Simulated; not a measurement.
# Sb: response to strain

Aim: deform Sb (zz strain of +1 %) and compute stress, forces and field gradients with LAPW, PAW and all-electron datasets made for the crystal.

Program: an electronic-structure code. Level of theory: DFT PBEsol, scalar-relativistic. These are calculated values, not measurements.

## 1. The starting structure

The structure is hexagonal, space group P6_3/mmc (No. 194). The conventional cell has a = 3.369 Å, b = 3.369 Å, c = 5.330 Å, α = 90.00°, β = 90.00°, γ = 120.00°. Around Sb (site symmetry -6m2) lie 12 Sb at 3.30 to 3.37 Å.

Structure file:

```xyz
2
Lattice="3.3690 0.0000 0.0000 -1.6845 2.9176 0.0000 0.0000 0.0000 5.3300" Properties=species:S:1:pos:R:3 pbc="T T T"
Sb    0.0000    1.9451    1.3325
Sb    1.6845    0.9725    3.9975
```

Atoms are numbered in the order of the input: Sb1, Sb2.

## 2. The deformed structure

Space group P6_3/mmc before, P6_3/mmc after.

## 3. LAPW, all electrons

Input file input.yaml:

```yaml
crystal:
  lattice:
    - [3.3690001795, 0.0, 0.0]
    - [-1.6845000898, 2.9176397408, 0.0]
    - [0.0, 0.0, 5.3833]
  atoms:
    - { symbol: Sb, position: [0.3333333333, 0.6666666667, 0.25] }
    - { symbol: Sb, position: [0.6666666667, 0.3333333333, 0.75] }
kpoints:
  mp_grid: { grid: [12, 12, 7] }
  band_path:
    path:
      - [0.0, 0.0, 0.0]
      - [0.5, 0.0, 0.0]
      - [0.3333333333, 0.3333333333, 0.0]
      - [0.0, 0.0, 0.0]
      - [0.0, 0.0, 0.5]
      - [0.5, 0.0, 0.5]
      - [0.3333333333, 0.3333333333, 0.5]
      - [0.0, 0.0, 0.5]
      - [0.5, 0.0, 0.5]
    npoints: 5
scf:
  occupations: { method: fermi_dirac, width: 0.05 }
hamiltonian:
  xc: pbesol
  pseudopotentials: { kind: all_electron, lapw: { basis_error: 0.0005 } }
output:
  forces: true
  stress: true
  eigenvalues: true
```

On the command line:

```
$ dft run input.yaml --threads 1 --pin off --max-ram 3072MiB --backend cpu --events-out ev --progress --plain --runs-dir out
```

The log of the run, shortened:

```text
LAPW: plane waves up to 6.773 Å⁻¹, error target 5.0e-4 eV per atom; small_component_spin mean_spin; Sb in spheres of 1.660 Å, 23 of its electrons in bands, Dirac shells []
[...]
Pseudopotentials: kind: all_electron
Pseudopotential: Sb, LAPW, valence charge 23, Koelling and Harmon's equation, gaussian nucleus
Functional definition: PBEsol
[...]
Crystal: 2 atoms, lattice volume = 52.915 Å³
Basis set: ecut = 174.778381185001 eV, 287 PW (Γ), exchange–correlation at level 2
Bands: 28, of which v1, the nominal top of the filled ones, is band 23 counted from 1 (22 counted from 0)
Symmetry: 24 space group operations
Space group: P63/mmc (ITA 194), of the structure as read, at distance tolerance 3.8e-5 Å
k-points: 76 of 1008
[...]
SCF iter   1: F=—  HF=-352583.193570 eV  |F-HF|=—  |Δ(HF+E_count)|=         —  Δρ=4.58e-3  dr2=6.70e-3  ethr=1.44e-5  ⟨swp⟩=3.8  Hψ=15172  notcnv=0
[...]
SCF iter   7: F=-352583.172631 eV  HF=-352583.172631 eV  |F-HF|=1.28e-9  |Δ(HF+E_count)|=   1.03e-7  Δρ=9.53e-6  dr2=6.58e-8  ethr=1.72e-9  ⟨swp⟩=2.0  Hψ=6323  notcnv=0
[...]
NSCF: frozen V_eff on 41 k-points
SCF converged after 7 iterations
Free energy (F): -352583.172631 eV
[...]
E sigma→0 (E₀):  -352583.166908 eV
Entropy (-TS):   -0.011447 eV (-5.724 meV/atom)
Fermi energy:    14.845145 eV
[...]
--- Forces (eV/Å), atoms counted from 1 ---
  atom   1  Sb     0.00000000    -0.00000000     0.00000000
  atom   2  Sb     0.00000000     0.00000000     0.00000000
[...]
--- Stress (GPa, compression-positive) ---
       -0.409839       0.000000       0.000000
        0.000000      -0.409839       0.000000
        0.000000       0.000000      -1.591252
  P = ⅓ Tr σ = -0.8036 GPa (-8.036 kbar)
--- Band table (eV; the first three rows and the last of 76) ---
[...]
```

It took 19 s on 1 thread of Arm Neoverse V2, shared host; peak memory 0.36 GiB.

Result: pressure -0.80 GPa; no gap.

## 4. PAW on the default files

Input file input.yaml:

```yaml
crystal:
  lattice:
    - [3.3690001795, 0.0, 0.0]
    - [-1.6845000898, 2.9176397408, 0.0]
    - [0.0, 0.0, 5.3833]
  atoms:
    - { symbol: Sb, position: [0.3333333333, 0.6666666667, 0.25] }
    - { symbol: Sb, position: [0.6666666667, 0.3333333333, 0.75] }
kpoints:
  mp_grid: { grid: [12, 12, 7] }
scf:
  occupations: { method: fermi_dirac, width: 0.05 }
hamiltonian:
  xc: pbesol
  pseudopotentials: { kind: paw }
output:
  forces: true
  stress: true
  eigenvalues: true
  efg: { contact_densities: true }
```

On the command line:

```
$ dft run input.yaml --threads 1 --pin off --max-ram 3072MiB --backend cpu --events-out ev --progress --plain --runs-dir out
```

The log of the run, shortened:

```text
Sb: output.efg is read without spin–orbit coupling, which moves field gradients at and beside such atoms by some per cent and up to a factor of two; PAW files take it under magnetization.noncollinear and magnetization.spin_orbit
[...]
Pseudopotentials: kind: paw
Pseudopotential: Sb, paw, valence charge 15, recommended cutoff 420 eV (normal)
[... 1 set-up line as earlier in the session ...]
[...]
Crystal: 2 atoms, lattice volume = 52.915 Å³
Basis set: ecut = 420 eV, 1085 PW (Γ), exchange–correlation on 48×48×72 points (8 copies of the dense FFT grid, shifted against one another)
Bands: 19, of which v1, the nominal top of the filled ones, is band 15 counted from 1 (14 counted from 0)
[... 2 set-up lines as earlier in the session ...]
k-points: 76 of 1008
[...]
  atom   1  Sb    -0.00000000    -0.00000000     0.00000000
  atom   2  Sb     0.00000000     0.00000000     0.00000000
[...]
--- Stress (GPa, compression-positive) ---
       -0.420567       0.000000       0.000000
        0.000000      -0.420567       0.000000
        0.000000       0.000000      -1.600589
  P = ⅓ Tr σ = -0.8139 GPa (-8.139 kbar)
--- PAW observables at the nuclei: V_zz in 10²¹ V/m², potentials from the cell's mean, atoms counted from 1 ---
  atom   1  Sb V_zz =    +2.338031   η = 0.0000   by run symmetry: allowed
            electrostatic potential = -8411.803367 V   contact ρ = 1348220.074487 e/Å³
  atom   2  Sb V_zz =    +2.338031   η = 0.0000   by run symmetry: allowed
            electrostatic potential = -8411.803367 V   contact ρ = 1348220.074487 e/Å³
--- Band table (eV; the first three rows and the last of 76) ---
  k-point 0: bands = ["-17.4230", "-17.4168", "-17.4057", "-17.4057", "-17.4026", "-17.4026", "-17.4008", "-17.4008", "-17.3435", "-17.3435", "-1.2693", "2.8090", "5.9144", "15.2149", "15.2149", "16.9584", "16.9584", "17.6513", "19.4279"]
[...]
```

It took 4.3 s on 1 thread of Arm Neoverse V2, shared host; peak memory 0.37 GiB.

Result: pressure -0.81 GPa; no gap; Vzz Sb1 2.34 (η = 0.00) (10²¹ V/m²).

## 5. All-electron PAW on datasets made for the crystal

input.yaml: that of step 4 with these lines changed.

```diff
@@ -14,3 +14,3 @@
   xc: pbesol
-  pseudopotentials: { kind: paw }
+  pseudopotentials: { kind: all_electron, datasets: crystal }
 output:
```

On the command line:

```
$ dft run input.yaml --threads 1 --pin off --max-ram 3072MiB --backend cpu --events-out ev --progress --plain --runs-dir out
```

The log of the run, shortened:

```text
[...]
Sb: output.efg is read without spin–orbit coupling, which moves field gradients at and beside such atoms by some per cent and up to a factor of two; PAW files take it under magnetization.noncollinear and magnetization.spin_orbit
[...]
[... 1 set-up line as earlier in the session ...]
Pseudopotential: Sb, paw, valence charge 15, recommended cutoff 160 eV (normal), Koelling and Harmon's equation, gaussian nucleus
[... 1 set-up line as earlier in the session ...]
[...]
Crystal: 2 atoms, lattice volume = 52.915 Å³
Basis set: ecut = 160 eV, 251 PW (Γ), exchange–correlation on 30×30×48 points (8 copies of the dense FFT grid, shifted against one another)
Bands: 9, of which v1, the nominal top of the filled ones, is band 5 counted from 1 (4 counted from 0)
[... 2 set-up lines as earlier in the session ...]
k-points: 76 of 1008
[...]
       -0.000000      -0.409857       0.000000
        0.000000       0.000000      -1.591633
  P = ⅓ Tr σ = -0.8038 GPa (-8.038 kbar)
  It holds what live shells' own plane waves past their cutoff add
--- PAW observables at the nuclei: V_zz in 10²¹ V/m², potentials from the cell's mean, atoms counted from 1 ---
  atom   1  Sb V_zz =    +2.334695   η = 0.0000   by run symmetry: allowed
            electrostatic potential = -8409.850529 V   contact ρ = 1348092.594453 e/Å³
  atom   2  Sb V_zz =    +2.334695   η = 0.0000   by run symmetry: allowed
            electrostatic potential = -8409.850529 V   contact ρ = 1348092.594453 e/Å³
--- Band table (eV; the first three rows and the last of 76) ---
  k-point 0: bands = ["1.7408", "5.8182", "8.9218", "18.2224", "18.2224", "19.9657", "19.9657", "20.6582", "22.4471"]
[...]
  guard bands above this table: 0 of the run's 9 bands, where the rule asks 2: the bands that hold charge and the lowest empty level above them stay in the table. A level can be missing at the table's top as with no guard band: raise scf.n_extra_bands
```

It took 4.9 s on 1 thread of Arm Neoverse V2, shared host; peak memory 0.39 GiB.

Result: pressure -0.80 GPa; no gap; Vzz Sb1 2.33 (η = 0.00) (10²¹ V/m²).

## 6. Stress and forces compared

Stress (GPa, compression positive):

| method | xx | yy | zz | yz | xz | xy |
| --- | --- | --- | --- | --- | --- | --- |
| LAPW | -0.41 | -0.41 | -1.59 | 0.00 | 0.00 | 0.00 |
| PAW | -0.42 | -0.42 | -1.60 | 0.00 | 0.00 | 0.00 |
| crystal datasets | -0.41 | -0.41 | -1.59 | 0.00 | 0.00 | 0.00 |

```
          method  pressure (GPa)  Vzz Sb1 (10²¹ V/m²)  SCF cycles, all passes
            LAPW           -0.80                    –                       7
             PAW           -0.81                 2.34                       7
crystal datasets           -0.80                 2.33                       6
```

## 7. What came out

| quantity | value |
| --- | --- |
| pressure | LAPW -0.80, PAW -0.81, crystal datasets -0.80 GPa |
| largest shear or deviatoric stress (LAPW) | 0.79 GPa |

The largest part of the stress beyond the pressure is 0.79 GPa in size, in the zz component; the atoms are carried along and not relaxed. No run of the undeformed cell stands beside it, so the pressure holds what the given cell had before the change. PAW: stress within 0.01 GPa of LAPW. Crystal datasets: stress within 0.01 GPa of LAPW. Spin-orbit coupling is left out, though the cell holds Sb; in elements this heavy it can shift bands and gaps by tenths of an eV.
